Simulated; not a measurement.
# CdTe: interstitial F, part 3 of 4

Aim: put interstitial F into a supercell of CdTe (P6_3mc host), relax it, and see where its spin, its levels and any extra charge sit.

DFT PBE, scalar-relativistic, plane waves, PAW. Earlier steps stand in the parts before.

### Step 4. The neutral defect

File input.yaml:

```yaml
crystal:
  lattice:
    - [6.949901, -4.012527, 7.602432]
    - [-6.949901, 4.012527, 7.602432]
    - [-6.949901, -12.037581, -7.602431]
  atoms:
    - { symbol: Cd, position: [0.8452851825, 0.0035664934, 0.8394616106] }
    - { symbol: Cd, position: [0.3401427186, 0.4910956853, 0.8342944523] }
    - { symbol: Cd, position: [0.5112013971, 0.1511875523, 0.6439137208] }
    - { symbol: Cd, position: [-0.0035772645, 0.6673269198, 0.6656492496] }
    - { symbol: Cd, position: [0.1663483471, 0.3410301958, 0.5016040781] }
    - { symbol: Cd, position: [0.6503769611, 0.8637502604, 0.5019113522] }
    - { symbol: Cd, position: [0.8330112639, 0.5041854451, 0.3383353194] }
    - { symbol: Cd, position: [0.3690087011, 0.0083626834, 0.3597592767] }
    - { symbol: Cd, position: [0.5078139276, 0.6657461752, 0.1640115527] }
    - { symbol: Cd, position: [0.0075348802, 0.1588554391, 0.1693344945] }
    - { symbol: Cd, position: [0.1734312322, 0.8370681578, 0.006489725] }
    - { symbol: Cd, position: [0.6692525044, 0.3324640738, -0.0024348118] }
    - { symbol: Cd, position: [0.2586534859, 0.0921476484, 0.8344765276] }
    - { symbol: Cd, position: [0.7540812066, 0.5900669263, 0.8379631175] }
    - { symbol: Cd, position: [0.9175686599, 0.2541268614, 0.6656319204], spin: 0.2 }
    - { symbol: Cd, position: [0.4151148668, 0.747227826, 0.6699723476] }
    - { symbol: Cd, position: [0.5955021162, 0.4246270805, 0.5016039531] }
    - { symbol: Cd, position: [0.0850060994, 0.9133313224, 0.5021285252] }
    - { symbol: Cd, position: [0.2471116171, 0.5790781045, 0.3336960378] }
    - { symbol: Cd, position: [0.7539358913, 0.0906466003, 0.3384407484] }
    - { symbol: Cd, position: [0.9259398537, 0.7597811152, 0.1693912152] }
    - { symbol: Cd, position: [0.4181322278, 0.2543099762, 0.165964702] }
    - { symbol: Cd, position: [0.5866428511, 0.921088589, 0.002620969] }
    - { symbol: Cd, position: [0.0861111919, 0.4204448972, 0.0010149935] }
    - { symbol: Te, position: [0.026103092, 0.1912161197, 0.8337123749] }
    - { symbol: Te, position: [0.5227029736, 0.6875893808, 0.8378710224] }
    - { symbol: Te, position: [0.6940996061, 0.3642089604, 0.6702541903], spin: 0.2 }
    - { symbol: Te, position: [0.1889121682, 0.8548385666, 0.6703158914] }
    - { symbol: Te, position: [0.3595559128, 0.5207204372, 0.5018234607] }
    - { symbol: Te, position: [0.8606797996, 0.0227580309, 0.501993469], spin: 0.2 }
    - { symbol: Te, position: [0.0208881616, 0.6868123681, 0.3337229282] }
    - { symbol: Te, position: [0.5254278982, 0.19520961, 0.333329082] }
    - { symbol: Te, position: [0.6940484467, 0.8594652805, 0.1700770671] }
    - { symbol: Te, position: [0.1866369263, 0.351490119, 0.1656407563] }
    - { symbol: Te, position: [0.3564724596, 0.0230217222, 3.92754e-05] }
    - { symbol: Te, position: [0.8585230625, 0.5249135365, 0.0039181698] }
    - { symbol: Te, position: [0.4478505109, 0.2644852908, 0.8247416021] }
    - { symbol: Te, position: [0.944841139, 0.7733578419, 0.8382938881] }
    - { symbol: Te, position: [0.107427612, 0.4432214409, 0.6700731765] }
    - { symbol: Te, position: [0.6096924496, 0.9332849745, 0.6786773963] }
    - { symbol: Te, position: [0.7683180614, 0.6229921008, 0.5019257629] }
    - { symbol: Te, position: [0.2595636651, 0.1095918304, 0.5018841234] }
    - { symbol: Te, position: [0.4333405749, 0.7560190596, 0.3251062351] }
    - { symbol: Te, position: [0.9391395497, 0.2750143893, 0.3335015503] }
    - { symbol: Te, position: [0.1247872937, 0.9415615701, 0.1790367075] }
    - { symbol: Te, position: [0.6087907947, 0.4368383683, 0.1654666795] }
    - { symbol: Te, position: [0.7772056158, 0.1063874286, 0.0040253672] }
    - { symbol: Te, position: [0.2751370716, 0.6043747673, -0.0005087861] }
    - { symbol: F, position: [0.5564719459, 0.0545840569, 0.5017988523], spin: 0.2 }
magnetization:
  spin_polarized: true
basis:
  ecutwfc: 420
  fft_grid_basis: typed
kpoints:
  mp_grid: { grid: [1, 1, 1] }
hamiltonian:
  xc: pbe
  pseudopotentials: { kind: paw }
scf:
  occupations: { method: gaussian, width: 0.05 }
output:
  forces: true
  stress: false
  eigenvalues: true
  bader: true
  write_density: true
  volumetric_format: npy
  populations: true
```

The run is started by

```bash
$ dft run input.yaml --threads 8 --pin off --max-ram 16384MiB --backend cpu --events-out ev --progress --plain --runs-dir out
```

Log:

```text
Warning: RAYON_NUM_THREADS=8 ignored (pool sized by the plan → 8); use --threads N
[... 10 set-up lines as earlier in the session ...]
Crystal: 49 atoms, lattice volume = 1696.052 Å³
Basis set: ecut = 420 eV, 33185 PW (Γ), exchange–correlation on 150×150×216 points (8 copies of the dense FFT grid, shifted against one another)
Bands: 524, of which v1, the nominal top of the filled ones, is band 436 counted from 1 (435 counted from 0)
[... 2 set-up lines as earlier in the session ...]
Magnetic group: BNS 1.1 (UNI 1), of the structure as read, at distance tolerance 1.2e-4 Å
k-points: 1
[... 7 set-up lines as earlier in the session ...]
Initial density: superposition of atomic densities (chi_scale 0.1, normalization cell, long waves kept (reshape's long-wave potential 0.96 eV rms))
Starting moments: Σ|m| = 0.8 μB on 4 of 49 sites
[... 2 set-up lines as earlier in the session ...]
SCF iter   1: F=—  HF=-366519.262893 eV  |F-HF|=—  |Δ(HF+E_count)|=         —  Δρ=5.93e-2 (↑5.93e-2 ↓5.58e-2)  dr2=5.10e2  dr2_m=1.37e-1  M=0.021 μB ∫|m|=0.071 μB  β_m=0.30  ethr=3.10e-3  ⟨swp⟩=6.0  Hψ=3724  notcnv=0  defer=73
preconditioner: auto → Resta (q_TF=auto, 2.441 Å⁻¹)  ε∞=4.1  [insulator: Δε(μ)=0.465 eV  Ē_g=10.713 eV  σ=0.050 eV  W_gap=0.64  n_scr=420 (ndim 8)  ℏωp=18.9 eV  f_vac=0.165  D(μ)=35.12/eV (n_scr^D=204)  ε∞_Penn≈4.1]
spin=Collinear: Resta preconditioning applied to the charge; magnetization (m = ρ↑ − ρ↓) channel mixes plain (no charge-response kernel on spin).
SCF iter   2: F=—  HF=-366461.585922 eV  |F-HF|=—  |Δ(HF+E_count)|=    5.77e1  Δρ=2.29e-2 (↑2.09e-2 ↓2.29e-2)  dr2=2.41e1  dr2_m=6.47e-2  M=0.068 μB ∫|m|=0.106 μB  β_m=0.30  ethr=3.10e-3  ⟨swp⟩=4.5  Hψ=3692  notcnv=0  defer=156
SCF iter   3: F=—  HF=-366456.531242 eV  |F-HF|=—  |Δ(HF+E_count)|=    5.05e0  Δρ=1.18e-2 (↑1.06e-2 ↓1.18e-2)  dr2=8.16e0  dr2_m=3.18e-2  M=0.060 μB ∫|m|=0.090 μB  β_m=0.30  ethr=2.76e-3  ⟨swp⟩=3.0  Hψ=1664  notcnv=0  defer=160
SCF iter   4: F=—  HF=-366454.874116 eV  |F-HF|=—  |Δ(HF+E_count)|=    1.66e0  Δρ=7.39e-3 (↑7.39e-3 ↓6.55e-3)  dr2=2.25e0  dr2_m=1.52e-2  M=0.063 μB ∫|m|=0.090 μB  β_m=0.30  ethr=9.37e-4  ⟨swp⟩=4.0  Hψ=2116  notcnv=0  defer=162
SCF iter   5: F=—  HF=-366454.836512 eV  |F-HF|=—  |Δ(HF+E_count)|=   3.76e-2  Δρ=6.07e-3 (↑5.29e-3 ↓6.07e-3)  dr2=1.46e0  dr2_m=8.37e-3  M=0.045 μB ∫|m|=0.066 μB  β_m=0.30  ethr=2.58e-4  ⟨swp⟩=4.0  Hψ=2199  notcnv=0  defer=162
SCF iter   6: F=—  HF=-366454.486912 eV  |F-HF|=—  |Δ(HF+E_count)|=   3.50e-1  Δρ=1.32e-3 (↑9.00e-4 ↓1.32e-3)  dr2=7.27e-2  dr2_m=4.33e-3  M=0.040 μB ∫|m|=0.058 μB  β_m=0.30  ethr=1.68e-4  ⟨swp⟩=3.0  Hψ=1820  notcnv=0  defer=162
Mixer restart at iter 6: flushing history
spin-set hold released at iteration 6 (site moments contracting): the magnetisation degrees of freedom join the quasi-Newton model from the next iteration; the mixer history was flushed
SCF iter   7: F=—  HF=-366454.485031 eV  |F-HF|=—  |Δ(HF+E_count)|=   1.88e-3  Δρ=7.02e-4 (↑6.30e-4 ↓7.02e-4)  dr2=2.14e-2  dr2_m=2.25e-3  M=0.036 μB ∫|m|=0.051 μB  β_m=0.45  ethr=8.35e-6  ⟨swp⟩=2.0  Hψ=1640  notcnv=0  defer=162
SCF iter   8: F=—  HF=-366454.494791 eV  |F-HF|=—  |Δ(HF+E_count)|=   9.76e-3  Δρ=3.45e-4 (↑3.01e-4 ↓3.45e-4)  dr2=6.21e-3  dr2_m=4.26e-4  M=0.027 μB ∫|m|=0.037 μB  β_m=0.58  ethr=2.46e-6  ⟨swp⟩=2.0  Hψ=1176  notcnv=0  defer=162
SCF iter   9: F=—  HF=-366454.501644 eV  |F-HF|=—  |Δ(HF+E_count)|=   6.85e-3  Δρ=7.27e-5 (↑7.27e-5 ↓7.14e-5)  dr2=7.46e-4  dr2_m=7.13e-6  M=0.016 μB ∫|m|=0.020 μB  β_m=0.79  ethr=7.13e-7  ⟨swp⟩=2.0  Hψ=1326  notcnv=0  defer=162
SCF iter  10: F=—  HF=-366454.503018 eV  |F-HF|=—  |Δ(HF+E_count)|=   1.37e-3  Δρ=3.09e-5 (↑3.02e-5 ↓3.09e-5)  dr2=8.79e-5  dr2_m=1.31e-6  M=0.009 μB ∫|m|=0.011 μB  β_m=0.84  ethr=8.57e-8  ⟨swp⟩=2.0  Hψ=1326  notcnv=0  defer=162
SCF iter  11: F=—  HF=-366454.504922 eV  |F-HF|=—  |Δ(HF+E_count)|=   1.90e-3  Δρ=1.09e-5 (↑1.09e-5 ↓1.03e-5)  dr2=8.94e-6  dr2_m=1.48e-7  M=0.006 μB ∫|m|=0.007 μB  β_m=0.91  ethr=1.01e-8  ⟨swp⟩=2.0  Hψ=1710  notcnv=0  defer=162
SCF iter  12: F=—  HF=-366454.504940 eV  |F-HF|=—  |Δ(HF+E_count)|=   1.83e-5  Δρ=4.64e-6 (↑4.64e-6 ↓4.15e-6)  dr2=1.28e-6  dr2_m=2.53e-8  M=0.003 μB ∫|m|=0.004 μB  β_m=0.89  ethr=1.03e-9  ⟨swp⟩=2.0  Hψ=1710  notcnv=0  defer=162
SCF iter  13: F=-366454.504942 eV  HF=-366454.504942 eV  |F-HF|=1.52e-7  |Δ(HF+E_count)|=   2.04e-6  Δρ=1.07e-6 (↑9.94e-7 ↓1.07e-6)  dr2=7.59e-8  dr2_m=7.11e-9  M=0.002 μB ∫|m|=0.003 μB  ethr=1.15e-11  ⟨swp⟩=13.5  Hψ=6860  notcnv=0
SCF 1 converged in 13 iterations: F = -366454.504942 eV  dr2 = 7.59e-8
WARN: the starting moments were not kept: the SCF closed with an absolute magnetisation of 2.5e-3 μB, where they sum to 0.8 μB in size (4 sites). That is at most 0.1 of that sum. Measured as dr2_m measures the in/out step, that magnetisation stands 3.3e-8 eV from none, at or under the dr2_threshold of 1.0e-7 eV: it is no larger than a step whose dr2_m would equal this threshold. The system may hold no moment; this SCF shows only that its start led to no more than that. To try another start: raise the starting moments (crystal.atoms[].spin, magnetization.per_species, magnetization.initial_magnetization, or on a non-collinear deck that types none of these the spinor_matrix: blocks that start its atoms; where the total moment is fixed, keep their sum and leave initial_magnetization as it is; typed ones take the place of any that the run laid by itself, positive ones on a crystal's lanthanoids without a Hubbard term where scf.initial_density.shell_occupations: [] is typed) or, if the notice of its spin-set hold's release reads "site moments contracting" or "site moments show no strong build", lengthen the hold (scf.mixing.spin_hold: { on: { confirm: 4 } }). Each may lead to a state that holds a moment. A second SCF, from the converged charge density, with the starting moments and any scf.initial_density.shell_occupations laid on it anew, would have followed, and was not run: the deck does not ask for one (magnetization.retry_lost_moments is false, the default). To let it run, set magnetization.retry_lost_moments: true and run the deck again, where that key's refused combinations let it; where memory then withholds it, that run's warning says so.
SCF converged after 13 iterations
Magnetization: 0.0021 μB (435.5011 up, 435.4989 down)
Absolute magnetization: 0.0025 μB (∫|ρ↑−ρ↓|, with the PAW one-centre terms)
Spin contamination: 0.0000 ħ² per cell (⟨S²⟩ above its minimum at these occupations)
Per-site moments (μB) at R_I (Å): [(2.8781377561313902e-6, 1.1646300315790927), (3.1177088818489525e-6, 1.159910050696962), (4.1631194889897965e-6, 0.9826417661037592), (3.632323478016879e-6, 1.169224271655735), (3.6746235538802245e-6, 1.1591660521369251), (4.2773955677715086e-6, 0.990490167284374), (3.585851165717144e-6, 1.16903948198795), (4.181449395492521e-6, 0.9820736695779492), (2.840694652282417e-6, 1.1650036990154287), (3.0626931519357306e-6, 1.161036811224983), (3.0610636522632575e-6, 1.1703339953541545), (3.0644090247275936e-6, 1.1719473843354546), (2.2787628727189185e-6, 1.1669751093535006), (2.882779794216106e-6, 1.1667860859409362), (3.1609036591491074e-6, 1.1648357004378835), (2.9220894613783088e-6, 1.1662848271276478), (2.9170764465155346e-6, 1.1660881419641551), (3.367573030197474e-6, 1.161976203113944), (2.920222583810975e-6, 1.1663159065362938), (2.9444542072486897e-6, 1.1642211101674886), (2.2687073095422884e-6, 1.1660852134247641), (2.891877310464796e-6, 1.166348573604498), (2.485580466309878e-6, 1.1679565048558644), (2.4878610030669643e-6, 1.1682245925389299), (4.7293042209365895e-5, 1.17402824183274), (4.510709109478207e-5, 1.1667860859409362), (5.080147504294057e-5, 1.1648357004378835), (5.3703396867146186e-5, 1.1662848271276478), (5.327255380071118e-5, 1.1695777074651446), (4.974988684336631e-5, 1.161976203113944), (5.3656128432104906e-5, 1.1663159065362938), (5.017891571858415e-5, 1.1642211101674886), (4.733624367192793e-5, 1.1732915966180508), (4.496160524197294e-5, 1.166348573604498), (4.883025453444409e-5, 1.1679565048558644), (4.861773119727774e-5, 1.1682245925389299), (6.450360848305904e-5, 1.159910050696962), (5.375246403593143e-5, 1.1647286063530045), (5.647969091965313e-5, 1.169224271655735), (5.7950837071096695e-5, 1.1646300315790927), (6.415013366648148e-5, 1.1660881419641551), (6.342624750649345e-5, 1.1591660521369251), (5.767409099696504e-5, 1.1654143856907788), (5.638204428384594e-5, 1.169483642035145), (6.4268040209007e-5, 1.161036811224983), (5.366511117545329e-5, 1.1650036990154287), (5.446431442281342e-5, 1.1730741333049624), (5.4412743997152745e-5, 1.1732010524224987), (-7.429033700102108e-7, 0.9820736695779492)]
Free energy (F): -366454.504942 eV
Harris-Foulkes:  -366454.504942 eV  (|F-HF|=1.52e-7)
Internal energy: -366454.459041 eV  (E = F + TS)
E sigma→0 (E₀):  -366454.481991 eV
Entropy (-TS):   -0.045901 eV (-0.937 meV/atom)
Fermi energy:    7.011846 eV
--- Per-component energies (eV) ---
  E_band       = -19310.514795
  E_kinetic    = 16644.703175
  E_local      = -132984.902780  (includes V_loc(G=0)·N_el)
  E_nonlocal   = -6565.842980
  E_hartree    = 66836.379074
  E_xc         = -7295.063973
  E_vxc        = -7908.185686  (∫ρ·V_xc dr)
  E_paw        = -210106.985119  (= ΣΔE_a)
  E_vpaw       = -22169.043134  (= ΣTr[D̂ρ^β])
  E_aug_tail   = -0.001938  (compensation charges beyond the density's cutoff)
  E_ewald      = -92982.744499
  E_smearing   = -0.045901  (= −TS)
  E_closure    = -0.000000  (closes the sum)
  Σ components = -366454.504942   (vs F -366454.504942, Δ=0.00e0)
--- Forces (eV/Å), atoms counted from 1 ---
  atom   1  Cd     0.00158101    -0.00827350     0.00392961
  atom   2  Cd    -0.00761072     0.01109552     0.00430817
  atom   3  Cd     0.00691496    -0.00761901     0.00497863
  atom   4  Cd    -0.00322721     0.00471122    -0.00003876
  atom   5  Cd    -0.00383618    -0.00906214    -0.00385965
  atom   6  Cd    -0.00489227    -0.00395742     0.00553850
  atom   7  Cd     0.00177391    -0.00069377    -0.00427951
  atom   8  Cd     0.00543709    -0.00116788     0.00408556
  atom   9  Cd     0.00590227     0.00204794    -0.00421491
  atom  10  Cd    -0.00200918     0.00280063     0.00064752
  atom  11  Cd     0.00341012     0.00358471    -0.00041723
  atom  12  Cd     0.00688411     0.01474889    -0.00124163
  atom  13  Cd     0.00175279     0.00252166     0.00029615
  atom  14  Cd    -0.00336264     0.00158909     0.00047754
  atom  15  Cd    -0.00378197     0.00703301    -0.00033163
  atom  16  Cd     0.00080906     0.00581594     0.00335242
  atom  17  Cd    -0.00273773    -0.00072758    -0.00459287
  atom  18  Cd    -0.00118858     0.00231075    -0.00004501
  atom  19  Cd    -0.00204710    -0.00134133    -0.00153881
  atom  20  Cd     0.00197135     0.00104342    -0.00193797
  atom  21  Cd    -0.00194673    -0.00388584    -0.01058870
  atom  22  Cd     0.00353104    -0.00087321    -0.00024866
  atom  23  Cd     0.00354337     0.00255497    -0.00225971
  atom  24  Cd    -0.00236293    -0.00128310     0.00117928
  atom  25  Te     0.00186779    -0.00326601    -0.00866396
  atom  26  Te    -0.00249269    -0.00935324    -0.00508327
  atom  27  Te    -0.00364009    -0.00714310    -0.00034541
  atom  28  Te     0.00071163    -0.00227480     0.00738362
  atom  29  Te    -0.00406098     0.00148292     0.00515855
  atom  30  Te     0.01196238    -0.00457283    -0.00804704
  atom  31  Te     0.00220754     0.00671197     0.00876686
  atom  32  Te    -0.00383749     0.01152422     0.00485699
  atom  33  Te     0.00393279    -0.00551521     0.00289437
  atom  34  Te    -0.00240834     0.00014062    -0.00445168
  atom  35  Te     0.00045784    -0.00190270     0.00338800
  atom  36  Te     0.00349702     0.00123691     0.00502357
  atom  37  Te     0.00204293    -0.01369039    -0.00041108
  atom  38  Te    -0.00328599    -0.00639788     0.00331676
  atom  39  Te     0.01047469    -0.00316387     0.00259092
  atom  40  Te     0.00073354     0.00805516    -0.00768898
  atom  41  Te     0.00627655    -0.00350299     0.00175343
  atom  42  Te    -0.01045181     0.00874278    -0.00525467
  atom  43  Te    -0.00436430     0.00715998    -0.00609557
  atom  44  Te    -0.00489907     0.00447837    -0.00105252
  atom  45  Te    -0.00153430     0.00109289     0.00856554
  atom  46  Te    -0.01256624     0.00000578    -0.00129319
  atom  47  Te     0.00431058    -0.00710975     0.00159603
  atom  48  Te     0.00002900    -0.00485166    -0.00407318
  atom  49  F      0.00052866    -0.00085897     0.00381228
  max |Σ_I F_I| component: 1.55e-4 eV/Å
--- Band table (eV) ---
[... 2 lines left out ...]
--- Löwdin populations: 49 sites ---
  site symbol       q [e]    m [muB]
     0     Cd     18.8505    -0.0000
     1     Cd     18.8545    -0.0000
     2     Cd     18.8047    -0.0000
     3     Cd     18.8541    -0.0000
     4     Cd     18.8492    -0.0000
     5     Cd     18.8048    -0.0000
     6     Cd     18.8544    -0.0000
     7     Cd     18.8046    -0.0000
     8     Cd     18.8506    -0.0000
     9     Cd     18.8546    -0.0000
    10     Cd     18.8554    -0.0000
    11     Cd     18.8553    -0.0000
    12     Cd     18.8577    -0.0000
    13     Cd     18.8528    -0.0000
    14     Cd     18.8518    -0.0000
    15     Cd     18.8494    -0.0000
    16     Cd     18.8554    -0.0000
    17     Cd     18.8453    -0.0000
    18     Cd     18.8495    -0.0000
    19     Cd     18.8520    -0.0000
    20     Cd     18.8577    -0.0000
    21     Cd     18.8529    -0.0000
    22     Cd     18.8529    -0.0000
    23     Cd     18.8529    -0.0000
    24     Te     16.9148     0.0001
    25     Te     16.9180     0.0001
    26     Te     16.8859     0.0001
    27     Te     16.9129     0.0001
    28     Te     16.9116     0.0001
    29     Te     16.8869     0.0001
    30     Te     16.9131     0.0001
    31     Te     16.8853     0.0001
    32     Te     16.9149     0.0001
    33     Te     16.9179     0.0001
    34     Te     16.9162     0.0001
    35     Te     16.9160     0.0001
    36     Te     16.8853     0.0001
    37     Te     16.9120     0.0001
    38     Te     16.9153     0.0001
    39     Te     16.9006     0.0001
    40     Te     16.8889     0.0001
    41     Te     16.9038     0.0001
    42     Te     16.9007     0.0001
    43     Te     16.9150     0.0001
    44     Te     16.8853     0.0001
    45     Te     16.9118     0.0001
    46     Te     16.9117     0.0001
    47     Te     16.9116     0.0001
    48      F      7.7586    -0.0000
  spilling = 0.005950 (of n_electrons = 871.000000)
--- Bader charges: 49 sites ---
  site symbol  charge [e]  shift [e]    m [muB]
     0     Cd      0.5302     0.0008     0.0000
     1     Cd      0.5295     0.0007     0.0000
     2     Cd      0.6848     0.0009     0.0000
     3     Cd      0.5320     0.0007     0.0000
     4     Cd      0.5290     0.0009     0.0000
     5     Cd      0.6817     0.0009     0.0000
     6     Cd      0.5321     0.0007     0.0000
     7     Cd      0.6853     0.0009     0.0000
     8     Cd      0.5302     0.0008     0.0000
     9     Cd      0.5298     0.0007     0.0000
    10     Cd      0.5321     0.0007     0.0000
    11     Cd      0.5319     0.0007     0.0000
    12     Cd      0.5325     0.0007     0.0000
    13     Cd      0.5284     0.0008     0.0000
    14     Cd      0.5370     0.0007     0.0000
    15     Cd      0.5328     0.0008     0.0000
    16     Cd      0.5365     0.0007     0.0000
    17     Cd      0.5312     0.0009     0.0000
    18     Cd      0.5326     0.0008     0.0000
    19     Cd      0.5372     0.0007     0.0000
    20     Cd      0.5325     0.0007     0.0000
    21     Cd      0.5283     0.0008     0.0000
    22     Cd      0.5333     0.0007     0.0000
    23     Cd      0.5333     0.0007     0.0000
    24     Te     -0.5267     0.0006     0.0001
    25     Te     -0.5247     0.0007     0.0001
    26     Te     -0.4949     0.0008     0.0001
    27     Te     -0.5206     0.0007     0.0001
    28     Te     -0.5224     0.0007     0.0001
    29     Te     -0.4906     0.0009     0.0001
    30     Te     -0.5210     0.0007     0.0001
    31     Te     -0.4942     0.0008     0.0001
    32     Te     -0.5269     0.0006     0.0001
    33     Te     -0.5246     0.0007     0.0001
    34     Te     -0.5254     0.0007     0.0001
    35     Te     -0.5253     0.0007     0.0001
    36     Te     -0.5159     0.0007     0.0002
    37     Te     -0.5192     0.0007     0.0001
    38     Te     -0.5247     0.0007     0.0001
    39     Te     -0.5174     0.0008     0.0001
    40     Te     -0.5193     0.0006     0.0002
    41     Te     -0.5161     0.0009     0.0002
    42     Te     -0.5174     0.0008     0.0001
    43     Te     -0.5242     0.0007     0.0001
    44     Te     -0.5154     0.0007     0.0002
    45     Te     -0.5188     0.0007     0.0001
    46     Te     -0.5206     0.0007     0.0001
    47     Te     -0.5207     0.0007     0.0001
    48      F     -0.7972     0.0009     0.0000
  estimated error of the sums over rays = 3.4e-4 e
```

Wall time 85 s (8 threads of Intel Xeon Platinum 8488C (Sapphire Rapids), shared host); peak memory 4.5 GiB.

Density of the defect cell less that of the perfect one in a lattice plane of the grid's cell (edges 11.05 and 15.84 Å, at 0.151 of the third edge), which holds Cd.

Ten even steps from ' ' (-4.94 e/Å³) to '@' (6.00 e/Å³):
```
================================
================================
--======++++====================
--==============================
================================
================  --============
==============..##@@============
==============++%%==============
========++======================
========**--====================
================================
================================
================----====++======
================--==============
================================
****============================
==++==========================--
================================
==========================++====
================================
```
Columns run along the first of these edges and rows up along the second, over one cell in 16 and 20 even steps from the bottom left corner. Atoms in the plane (fractional): Cd at (0.51, 0.64), Cd at (0.01, 0.17).

(Part 3 of 4 ends here.)
